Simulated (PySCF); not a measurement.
**One shape, several levels: GeCl2 (SMILES [Cl][Ge][Cl])**

We compute a comparison of 6 runs (M06-2X/STO-3G, PBE0/STO-3G, MP2/STO-3G, CCSDT/STO-3G, CCSD(T)/STO-3G, UCCSD(T)/STO-3G) of GeCl2. The job is set up through a Python script.

The calculation is run with PySCF 2.14.0.

### 1 The system as given

GeCl2: 3 atoms, total charge 0, spin state singlet. SMILES: `[Cl][Ge][Cl]`. The Ge1–Cl3 distance was set to 3.243 Å, away from the relaxed value. At this shape the atoms don't form one bonded unit as the SMILES string has it.

Bond lengths: Ge1–Cl2 2.162 Å. A long bond or contact: Ge1–Cl3 3.243 Å.

### 2 A single-point energy at M06-2X/STO-3G (run 1)

Input file mol.xyz:

```xyz
3
Cl2Ge
Ge     0.833682    -0.023630    -1.624980
Cl     2.476632    -0.035340    -0.219070
Cl    -1.652730     0.025930     0.456450
```

Input file run.py:

```python
from pyscf import gto, dft

mol = gto.Mole()
mol.atom = 'mol.xyz'
mol.basis = 'sto-3g'
mol.charge = 0
mol.spin = 0
mol.max_memory = 1860
mol.verbose = 3
mol.build()

mf = dft.RKS(mol)
mf.xc = 'm06-2x'
mf.conv_tol = 1e-10
mf.grids.level = 5
mf.kernel()
if not mf.converged:
    mf = mf.newton().run(mf.mo_coeff, mf.mo_occ)

e_tot = mf.e_tot
print('Final energy', e_tot)
```

Launch:

```console
$ OMP_NUM_THREADS=1 python run.py
```

Log:

```text
converged SCF energy = -2963.38260596834
Final energy -2963.3826059683397
```

Run time: 9.6 s. Hardware: 1 thread of Arm Neoverse N1, shared host; peak memory 0.27 GiB.

### 3 The energy at PBE0/STO-3G (run 2)

Input file input.py:

```python
from pyscf import gto, dft

mol = gto.M(
    atom='''
Ge       0.833682      -0.023630      -1.624980
Cl       2.476632      -0.035340      -0.219070
Cl      -1.652730       0.025930       0.456450
''',
    verbose=4,
    spin=0,
    basis='sto-3g',
    max_memory=1860,
    charge=0,
)

calc0 = dft.RKS(mol)
calc0.xc = 'pbe0'
calc0.conv_tol = 1e-10
calc0.grids.level = 5
calc0.kernel()
if not calc0.converged:
    calc0 = calc0.newton().run(calc0.mo_coeff, calc0.mo_occ)

e_final = calc0.e_tot
print('E(%s) = %.9f' % ('PBE0', e_final))
```

Launch:

```console
$ OMP_NUM_THREADS=1 python input.py
```

Log:

```text
PySCF version 2.14.0

[INPUT] num. atoms = 3
[INPUT] num. electrons = 66
[INPUT] charge = 0
[INPUT] spin (= nelec alpha-beta = 2S) = 0
[INPUT] symmetry False subgroup None
[INPUT] Mole.unit = angstrom
[INPUT] Symbol           X                Y                Z      unit          X                Y                Z       unit  Magmom
[INPUT]  1 Ge     0.833682000000  -0.023630000000  -1.624980000000 AA    1.575430654980  -0.044654228323  -3.070767157896 Bohr   0.0
[INPUT]  2 Cl     2.476632000000  -0.035340000000  -0.219070000000 AA    4.680156191334  -0.066782921242  -0.413982302108 Bohr   0.0
[INPUT]  3 Cl    -1.652730000000   0.025930000000   0.456450000000 AA   -3.123207057852   0.049000598410   0.862565489558 Bohr   0.0

nuclear repulsion = 258.438769476016
number of shells = 18
number of NR pGTOs = 108
number of NR cGTOs = 36
basis = sto-3g
ecp = {}

******** <class 'pyscf.dft.rks.RKS'> ********
method = RKS
initial guess = minao
damping factor = 0
level_shift factor = 0
DIIS = <class 'pyscf.scf.diis.CDIIS'>
diis_start_cycle = 1
diis_space = 8
diis_damp = 0
SCF conv_tol = 1e-10
SCF conv_tol_grad = None
SCF max_cycles = 50
direct_scf = True
direct_scf_tol = 1e-13
XC library pyscf.dft.libxc version 7.0.0
    S. Lehtola, C. Steigemann, M. J.T. Oliveira, and M. A.L. Marques.,  SoftwareX 7, 1–5 (2018)
XC functionals = pbe0
radial grids:
    Treutler-Ahlrichs [JCP 102, 346 (1995); DOI:10.1063/1.469408] (M4) radial grids

becke partition: Becke, JCP 88, 2547 (1988); DOI:10.1063/1.454033
pruning grids: <function nwchem_prune>
grids dens level: 5
symmetrized grids: False
atomic radii adjust function: <function treutler_atomic_radii_adjust>
small_rho_cutoff = 0
Set gradient conv threshold to 1e-05
Initial guess from minao.
tot grids = 130832
init E= -2959.76613611951
  HOMO = -0.512193576104848  LUMO = -0.359742507633063  gap/eV = 4.14840
cycle= 1 E= -2962.81436623027  delta_E= -3.05  |g|= 0.278  |ddm|= 1.98
  HOMO = -0.00620392624499341  LUMO = -0.00437899233656441  gap/eV = 0.04966
cycle= 2 E= -2959.80842786384  delta_E= 3.01  |g|= 1.49  |ddm|= 4.49
  HOMO = -0.120061488701152  LUMO = -0.085180232965283  gap/eV = 0.94917
cycle= 3 E= -2962.87827629409  delta_E= -3.07  |g|= 0.134  |ddm|= 3.91
  HOMO = -0.137308415986981  LUMO = -0.0789087012740766  gap/eV = 1.58914
cycle= 4 E= -2962.87972567772  delta_E= -0.00145  |g|= 0.123  |ddm|=  0.1
  HOMO = -0.141175427711515  LUMO = -0.079021159793624  gap/eV = 1.69130
cycle= 5 E= -2962.88302108659  delta_E= -0.0033  |g|= 0.105  |ddm|= 0.0672
  HOMO = -0.157541095746837  LUMO = -0.069867683328235  gap/eV = 2.38572
cycle= 6 E= -2962.89169234634  delta_E= -0.00867  |g|= 0.0196  |ddm|= 0.369
  HOMO = -0.155941138222525  LUMO = -0.0733892218100911  gap/eV = 2.24635
cycle= 7 E= -2962.89192574202  delta_E= -0.000233  |g|= 0.00522  |ddm|= 0.0458
  HOMO = -0.154940913400452  LUMO = -0.0736276250364739  gap/eV = 2.21265
cycle= 8 E= -2962.89195172354  delta_E= -2.6e-05  |g|= 0.000816  |ddm|= 0.0159
  HOMO = -0.154885035273226  LUMO = -0.0736300332131439  gap/eV = 2.21106
cycle= 9 E= -2962.89195238318  delta_E= -6.6e-07  |g|= 0.000145  |ddm|= 0.00292
  HOMO = -0.15484968565583  LUMO = -0.073647607337824  gap/eV = 2.20962
cycle= 10 E= -2962.89195240828  delta_E= -2.51e-08  |g|= 1.51e-05  |ddm|= 0.000704
  HOMO = -0.154845658994362  LUMO = -0.0736485831356457  gap/eV = 2.20948
cycle= 11 E= -2962.891952409  delta_E= -7.21e-10  |g|= 5.12e-06  |ddm|= 0.000201
  HOMO = -0.154844264836749  LUMO = -0.0736490642924753  gap/eV = 2.20943
cycle= 12 E= -2962.89195240906  delta_E= -6e-11  |g|= 6.37e-07  |ddm|= 6.78e-05
  HOMO = -0.154844730907132  LUMO = -0.0736488040286829  gap/eV = 2.20945
Extra cycle  E= -2962.89195240906  delta_E= -9.09e-13  |g|= 1.76e-06  |ddm|= 8.26e-06
converged SCF energy = -2962.89195240906
E(PBE0) = -2962.891952409
```

It took 7.2 s on 1 thread of Arm Neoverse N1, shared host; peak memory 0.26 GiB.

Runs 3 to 5 aren't shown in full; the table further down has their settings and results.

### 4 The energy at UCCSD(T)/STO-3G (run 6)

Input file calc.py:

```python
from pyscf import gto, scf, cc

mol = gto.M(
    atom='''
Ge     1.575431    -0.044654    -3.070767
Cl     4.680156    -0.066783    -0.413982
Cl    -3.123207     0.049001     0.862565
''',
    basis='sto-3g',
    unit='bohr',
    max_memory=1860,
    charge=0,
    verbose=3,
)

myscf = scf.UHF(mol)
myscf.conv_tol = 1e-10
myscf.kernel()
if not myscf.converged:
    myscf = myscf.newton().run(myscf.mo_coeff, myscf.mo_occ)
for _ in range(3):
    mo, _, stable, _ = myscf.stability(return_status=True)
    if stable:
        break
    myscf.kernel(myscf.make_rdm1(mo, myscf.mo_occ))

mycc = cc.CCSD(myscf, frozen=19)
mycc.kernel()
e_t = mycc.ccsd_t()
e_final = mycc.e_tot + e_t
print('Final energy', e_final)
```

Launch:

```console
$ OMP_NUM_THREADS=1 python calc.py
```

Log:

```text
converged SCF energy = -2960.86123902928  <S^2> = 4.6128434e-11  2S+1 = 1
<class 'pyscf.scf.uhf.UHF'> wavefunction has an internal instability
converged SCF energy = -2960.88403650529  <S^2> = 0.72404425  2S+1 = 1.9738736
<class 'pyscf.scf.uhf.UHF'> wavefunction is stable in the internal stability analysis
E(UCCSD) = -2960.936055985992  E_corr = -0.05201948070110392
UCCSD(T) correction = -0.00246222693810122
Final energy -2960.9385182129304
```

Wall time 2.2 s (1 thread of Arm Neoverse N1, shared host); peak memory 0.12 GiB.

### 5 The series

```csv
run,level,integration grid,frozen core orbitals,follow instability,energy (Eh),dipole moment (D) of the reference,HOMO energy (eV),LUMO energy (eV),wall time
1,M06-2X/STO-3G,5,–,–,-2963.382606,6.71,-5.39,-1.31,9.6 s
2,PBE0/STO-3G,5,–,–,-2962.891952,6.33,-4.21,-2.00,7.2 s
3,MP2/STO-3G,–,19,–,-2960.913494,8.11,-6.31,1.27,1.1 s
4,CCSDT/STO-3G,–,19,–,-2960.939296,8.11,-6.31,1.27,7.5 s
5,CCSD(T)/STO-3G,–,19,–,-2960.938774,8.11,-6.31,1.27,1.2 s
6,UCCSD(T)/STO-3G,–,19,yes,-2960.938518,3.42,-5.96,2.16,2.2 s
```

### 6 What came out

| quantity | value |
| --- | --- |
| run 6: total energy | -2960.93852 Eh |
| run 6: dipole moment (Hartree–Fock density) | 3.42 D |
| run 6: HOMO energy (Hartree–Fock orbitals) | -5.96 eV |
| run 6: LUMO energy (Hartree–Fock orbitals) | 2.16 eV |
| run 6: HOMO–LUMO gap (Hartree–Fock orbitals) | 8.11 eV |
| run 6: correlation energy (19 core orbitals frozen) | -54.5 mEh |
| run 6: (T) correction | -2.46 mEh |
| run 6: ⟨S²⟩ of the reference determinant | 0.724 |
| run 6: T1 diagnostic | 0.061 |

**Reading.** Totals of different functionals can't be ranked against each other. In runs 4, 5, 6 the T1 diagnostic is large, so a single reference may not serve. In runs 1, 2, 3, 4, 5, 6 the basis is minimal, so dipoles, gaps and forces are rough. Spin contamination of the reference: run 6 ⟨S²⟩ = 0.72. All runs together took 29 s, the longest 9.6 s.
